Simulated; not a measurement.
**H₂Se (singlet): one geometry, many settings at distance Se1–H3 = 2.647 Å**

Aim: run H₂Se (singlet) at one geometry under a spread of methods and options, and see what each costs and gives.

Method: the settings change from run to run; program: unnamed code, Gaussian basis.

17 further runs of the same task are left out: 16 that didn't finish, 1 set aside as unsound or not needed. Runs told in other sessions of the task aren't counted.

## Step 1: What is computed

The geometry derives from a PBE0/def2-TZVP stationary point (not a proven minimum). One bond is set to the value named and the two fragments are kept rigid. No spin-orbit coupling is included. The filled d shell of Se may be among the frozen orbitals whatever the setting's name suggests.

3 atoms, charge 0, spin multiplicity 1.

Atoms are counted from 1 here; the program's logs count them from 0.

Bond lengths: Se1–H2 1.467 Å.

## Step 2: CASSCF(6,3)/6-31G

in.yaml reads:

```yaml
crystal:
  periodic: [false, false, false]
  atoms:
    - {symbol: Se, position_ang: [0.000000, -0.035835, -0.010494]}
    - {symbol: H, position_ang: [0.000000, 0.990663, -1.058284]}
    - {symbol: H, position_ang: [0.000000, 1.816556, 1.880342]}
basis:
  gaussian: {orbitals: 6-31G}
correlation: {active_space: {window: {electrons: 6, orbitals: 3}}}
accuracy: high
output: {forces: true}
```

Command:

```sh
> dft run in.yaml --threads 1 --pin off --events-out ev --progress --plain --max-ram 2393MiB
```

The program printed:

```text
Functional definition: HF
  name "HF"
  cite "Fock, Z. Phys. 61, 126 (1930) doi:10.1007/BF01340294"
  parent pbe
  exchange = exact_x
  correlation = 0
505 factors; integrals over basis functions are off by at most 3.7e-9 eV
mean field evaluation 1: about -65319.0452 eV, gradient 1.3e1 eV
mean field evaluation 2: about -65319.0460 eV, gradient 1.3e1 eV
mean field evaluation 4: about -65320.4203 eV, gradient 2.0e0 eV
mean field evaluation 8: about -65320.4408 eV, gradient 1.1e-1 eV
mean field evaluation 16: about -65320.4409 eV, gradient 3.3e-8 eV
mean field -65320.44092770 eV, -2400.4819283080 hartree, gradient 3.3e-8 eV, S^2 0.000000; 0 other end points of the search recorded, 0 dependent functions left out
reference -65320.44092770 eV, -2400.4819283080 hartree; 18, 18 occupied and 15, 15 virtual orbitals, 505 factors
state -65320.44092770 eV, -2400.4819283080 hartree
the calculation of the forces begins
Total energy: -65320.44092770 eV, -2400.4819283080 hartree
Atom 0 at     0.000000    -0.035835    -0.010494 Å, force    -0.000000     2.099510     2.295736 eV/Å
Atom 1 at     0.000000     0.990663    -1.058284 Å, force     0.000000     0.090835    -0.019179 eV/Å
Atom 2 at     0.000000     1.816556     1.880342 Å, force    -0.000000    -2.190346    -2.276557 eV/Å
Dipole moment:     0.000000     0.163552    -0.134512 e Å
```

It took 2.4 s on 1 thread of Arm Neoverse V1, shared host.

From the report: 1 determinant; active occupations 2.00, 2.00, 2.00. With so small a space the active step adds no correlation: the energy is the mean field's.

## Step 3: CCSDT(Q) on UHF/6-31G

in.yaml: that of step 2 with these lines changed.

```diff
@@ -8,4 +8,4 @@
   gaussian: {orbitals: 6-31G}
-correlation: {active_space: {window: {electrons: 6, orbitals: 3}}}
+magnetization: {spin_polarized: true, initial_magnetization: 0}
+correlation: {method: ccsdt_q, electrons: outside_noble_gas}
 accuracy: high
-output: {forces: true}
```

The command is unchanged.

The program printed, shortened:

```text
Functional definition: HF
  name "HF"
  cite "Fock, Z. Phys. 61, 126 (1930) doi:10.1007/BF01340294"
  parent pbe
[...]
505 factors; integrals over basis functions are off by at most 3.7e-9 eV
[...]
mean field -65322.19130338 eV, -2400.5462534276 hartree, gradient 2.4e-8 eV, S^2 0.889978; 13 other end points of the search recorded, 0 dependent functions left out
determinant -65322.19130338 eV, -2400.5462534276 hartree, with singles and doubles -65323.73847857 eV, -2400.6031110673 hartree
determinant -65321.85819534 eV, -2400.5340119329 hartree, with singles and doubles -65323.22267170 eV, -2400.5841555144 hartree
determinant -65322.19130338 eV, -2400.5462534276 hartree, with singles and doubles -65323.88064054 eV, -2400.6083354233 hartree
determinant -65321.85819534 eV, -2400.5340119329 hartree, with singles and doubles -65323.25166970 eV, -2400.5852211713 hartree
determinant -65320.44092770 eV, -2400.4819283080 hartree, with singles and doubles -65323.87442138 eV, -2400.6081068732 hartree
14 core orbitals not correlated: weight in the atoms' cores, before any rotation towards them, 1.000 or more for the frozen orbitals, at most 0.000 for the correlated occupied ones
reference -65322.19130338 eV, -2400.5462534276 hartree; 4, 4 occupied and 15, 15 virtual orbitals, 505 factors
second order -1.09348017 eV of doubles, -0.00000000 eV of singles
cycle   1  -1.31390039 eV  change   -2.2e-1 eV  update   4.3e-2
[...]
cycle  32  -1.78656694 eV  change  -3.3e-10 eV  update  1.2e-10
perturbative correction -0.00621949 eV, -0.0002285622 hartree
WARN: these amplitudes may be one of several solutions (largest doubles amplitude 0.52, level shift 0.00 eV)
Total energy: -65323.98408981 eV, -2400.6121371140 hartree
```

Run time: 6 s. Hardware: 1 thread of Arm Neoverse V1, shared host.

From the report: ⟨S²⟩ of the determinant 0.890 (pure singlet: 0.00); correlation -1.7928 eV; T1 0.100; largest double amplitude 0.52. The determinant of CCSDT(Q) (⟨S²⟩ 0.89) is far from a pure spin state, so its energy mixes those of several spin states; high orders of coupled cluster remove much of that, low ones don't. The report flags that the cluster equations may have other roots.

## Step 4: CCSD(T) on RHF/STO-3G

in.yaml reads:

```yaml
crystal:
  periodic: [false, false, false]
  atoms:
    - {symbol: Se, position_ang: [0.000000, -0.035835, -0.010494]}
    - {symbol: H, position_ang: [0.000000, 0.990663, -1.058284]}
    - {symbol: H, position_ang: [0.000000, 1.816556, 1.880342]}
basis:
  gaussian: {orbitals: STO-3G}
magnetization: {spin_polarized: false}
correlation: {method: ccsd_t, electrons: all}
accuracy: high
output: {forces: true}
```

Launched as before.

The program printed, shortened:

```text
Functional definition: HF
  name "HF"
  cite "Fock, Z. Phys. 61, 126 (1930) doi:10.1007/BF01340294"
  parent pbe
[...]
228 factors; integrals over basis functions are off by at most 1.2e-8 eV
[...]
mean field -64612.22800046 eV, -2374.4555832759 hartree, gradient 2.1e-8 eV, S^2 0.000000; 0 other end points of the search recorded, 0 dependent functions left out; unrestricted orbitals would lower it
unrestricted determinant -64615.35466208 eV, -2374.5704859711 hartree, S^2 0.9396
reference -64612.22800046 eV, -2374.4555832759 hartree; 18, 18 occupied and 2, 2 virtual orbitals, 228 factors
second order -2.24826042 eV of doubles, -0.00000000 eV of singles
cycle   1  -2.17689538 eV  change   -8.8e-1 eV  update   1.4e-1
[...]
cycle  21  -4.00664028 eV  change   -2.3e-9 eV  update  7.3e-10
perturbative correction -0.00279412 eV, -0.0001026820 hartree
WARN: these amplitudes may be one of several solutions (largest doubles amplitude 0.61, level shift 7.75 eV)
[...]
Total energy: -64616.23743487 eV, -2374.6029272725 hartree
Atom 0 at     0.000000    -0.035835    -0.010494 Å, force     0.000000     0.646213     1.193660 eV/Å
Atom 1 at     0.000000     0.990663    -1.058284 Å, force     0.000000     0.273199    -0.225709 eV/Å
Atom 2 at     0.000000     1.816556     1.880342 Å, force    -0.000000    -0.919412    -0.967951 eV/Å
Dipole moment:    -0.000000     0.158233    -0.133518 e Å
```

Run time: 0.78 s. Hardware: 1 thread of Arm Neoverse V1, shared host.

From the report: correlation -4.0094 eV; T1 0.009; largest double amplitude 0.61. The report flags that the cluster equations may have other roots.

## Step 5: CCSD(T)/6-31G

in.yaml: that of step 4 with these lines changed.

```diff
@@ -7,5 +7,6 @@
 basis:
-  gaussian: {orbitals: STO-3G}
-magnetization: {spin_polarized: false}
-correlation: {method: ccsd_t, electrons: all}
+  gaussian: {orbitals: 6-31G}
+magnetization: {spin_polarized: true, initial_magnetization: 0}
+hamiltonian: {xc: {name: PBE0}}
+correlation: {method: ccsd_t, electrons: outside_noble_gas}
 accuracy: high
```

Launched as before.

The program printed, shortened:

```text
Functional definition: PBE0
  name "PBE0"
  cite "Adamo & Barone, J. Chem. Phys. 110, 6158 (1999) doi:10.1063/1.478522"
  cite "Perdew, Burke & Ernzerhof, Phys. Rev. Lett. 77, 3865 (1996) doi:10.1103/PhysRevLett.77.3865"
  parent pbe
[...]
505 factors; integrals over basis functions are off by at most 3.7e-9 eV
[...]
mean field -65361.04378307 eV, -2401.9740557211 hartree, gradient 2.6e-8 eV, S^2 0.684533; 7 other end points of the search recorded, 0 dependent functions left out
14 core orbitals not correlated: weight in the atoms' cores, before any rotation towards them, 1.000 or more for the frozen orbitals, at most 0.000 for the correlated occupied ones
reference -65321.83667456 eV, -2400.5332210589 hartree; 4, 4 occupied and 15, 15 virtual orbitals, 505 factors
second order -1.24639135 eV of doubles, -0.16784859 eV of singles
cycle   1  -1.64191514 eV  change   -2.3e-1 eV  update   4.4e-2
[...]
cycle  34  -1.99114224 eV  change  -3.3e-12 eV  update  2.7e-10
perturbative correction -0.06965806 eV, -0.0025598865 hartree
[...]
Total energy: -65323.89747486 eV, -2400.6089540729 hartree
Atom 0 at     0.000000    -0.035835    -0.010494 Å, force     0.000000     0.256037     1.513911 eV/Å
Atom 1 at     0.000000     0.990663    -1.058284 Å, force    -0.000000     0.631819    -0.561274 eV/Å
Atom 2 at     0.000000     1.816556     1.880342 Å, force     0.000000    -0.887856    -0.952637 eV/Å
Dipole moment:     0.000000     0.143994    -0.129644 e Å
```

It took 10 s on 1 thread of Arm Neoverse V1, shared host.

From the report: ⟨S²⟩ of the determinant 0.685 (pure singlet: 0.00); correlation -2.0608 eV; T1 0.066; largest double amplitude 0.40. The determinant of CCSD(T) (⟨S²⟩ 0.68) is far from a pure spin state, so its energy mixes those of several spin states; high orders of coupled cluster remove much of that, low ones don't. The orbitals are Kohn-Sham ones, so correlation energy and T1 don't compare with those on Hartree-Fock orbitals.

## Step 6: CCSDT/aug-cc-pVDZ

in.yaml reads:

```yaml
crystal:
  periodic: [false, false, false]
  atoms:
    - {symbol: Se, position_ang: [0.000000, -0.035835, -0.010494]}
    - {symbol: H, position_ang: [0.000000, 0.990663, -1.058284]}
    - {symbol: H, position_ang: [0.000000, 1.816556, 1.880342]}
basis:
  gaussian: {orbitals: aug-cc-pVDZ}
magnetization: {spin_polarized: false}
hamiltonian: {xc: {name: r2SCAN}}
correlation: {method: ccsdt, electrons: outside_noble_gas}
scf: {omitted_lower_state_checks: [cluster_reference]}
output: {forces: true}
```

Launched as before.

The program printed, shortened:

```text
Functional definition: r2SCAN
  name "r2SCAN"
  cite "Furness, Kaplan, Ning, Perdew & Sun, J. Phys. Chem. Lett. 11, 8208 (2020) doi:10.1021/acs.jpclett.0c02405"
  cite "Furness, Kaplan, Ning, Perdew & Sun, J. Phys. Chem. Lett. 11, 9248 (2020) doi:10.1021/acs.jpclett.0c03077"
  parent r2scan
[...]
949 factors; integrals over basis functions are off by at most 1.5e-7 eV
[...]
mean field -65377.53877030 eV, -2402.5802353210 hartree, gradient 1.5e-6 eV, S^2 0.000000; 0 other end points of the search recorded, 0 dependent functions left out; unrestricted orbitals would lower it
14 core orbitals not correlated: weight in the atoms' cores, before any rotation towards them, 1.000 or more for the frozen orbitals, at most 0.000 for the correlated occupied ones
reference -65329.25287865 eV, -2400.8057615325 hartree; 4, 4 occupied and 36, 36 virtual orbitals, 949 factors
second order -4.61595648 eV of doubles, -0.21593038 eV of singles
cycle   1  -5.06078074 eV  change   -7.5e-1 eV  update   1.1e-1
[...]
cycle  18  -5.96242833 eV  change    6.3e-9 eV  update   1.1e-7
WARN: these amplitudes may be one of several solutions (largest doubles amplitude 0.43, level shift 2.29 eV)
[...]
Total energy: -65335.21530698 eV, -2401.0248767322 hartree
Atom 0 at     0.000000    -0.035835    -0.010494 Å, force     0.000000     0.685495     1.242068 eV/Å
Atom 1 at     0.000000     0.990663    -1.058284 Å, force    -0.000000     0.287498    -0.193472 eV/Å
Atom 2 at     0.000000     1.816556     1.880342 Å, force    -0.000000    -0.972993    -1.048595 eV/Å
Dipole moment:     0.000000     0.069974    -0.082354 e Å
Checks for a lower state left out: cluster_reference
```

It took 23 s on 1 thread of Arm Neoverse V1, shared host; peak memory 0.26 GiB.

From the report: correlation -5.9624 eV; T1 0.013; largest double amplitude 0.43. The orbitals are Kohn-Sham ones, so correlation energy and T1 don't compare with those on Hartree-Fock orbitals. The report flags that the cluster equations may have other roots.

## Step 7: All runs side by side

Where basis and cores are those of an earlier FCI/6-31G run (-65323.9837 eV), and the records show the same count of frozen orbitals and kind of state, the miss against it is given; a blank cell means that this couldn't be shown. † marks a result that the program doubts.

```csv
level,correlated,functions,energy (eV),from FCI (meV),time
"CASSCF(6,3)/6-31G",,33,-65320.4409,3542.8,2.4 s
CCSDT(Q) on UHF/6-31G †,outside noble gas,33,-65323.9841,-0.4,6 s
CCSD(T) on RHF/STO-3G †,all,20,-64616.2374,,0.78 s
CCSD(T)/6-31G (on PBE0 orbitals),outside noble gas,33,-65323.8975,86.2,10 s
CCSDT/aug-cc-pVDZ (on r2SCAN orbitals) †,outside noble gas,54,-65335.2153,,23 s
```

## Step 8: What came out

| quantity | value |
| --- | --- |
| runs | 5 |
| quickest | CCSD(T) on RHF/STO-3G †, 0.78 s |
| slowest | CCSDT/aug-cc-pVDZ (on r2SCAN orbitals) †, 23 s |

**Reading.** Total energies in different bases, with other cores or another treatment of relativity can't be set against each other. «valence» and «outside noble gas» are the program's key words; the logs give how many orbitals each freezes, and for Ga to Kr the 3d shell needn't follow the word's plain sense. CCSDT/aug-cc-pVDZ (on r2SCAN orbitals) † took 30 times as long as CCSD(T) on RHF/STO-3G †; the jobs differ in more than the method. Among the correlated runs with a miss given, it spans -0 to +86 meV. Hartree-Fock, CASSCF and CASCI lack dynamic correlation by design. Cores frozen from Kohn-Sham orbitals shift the total energy.
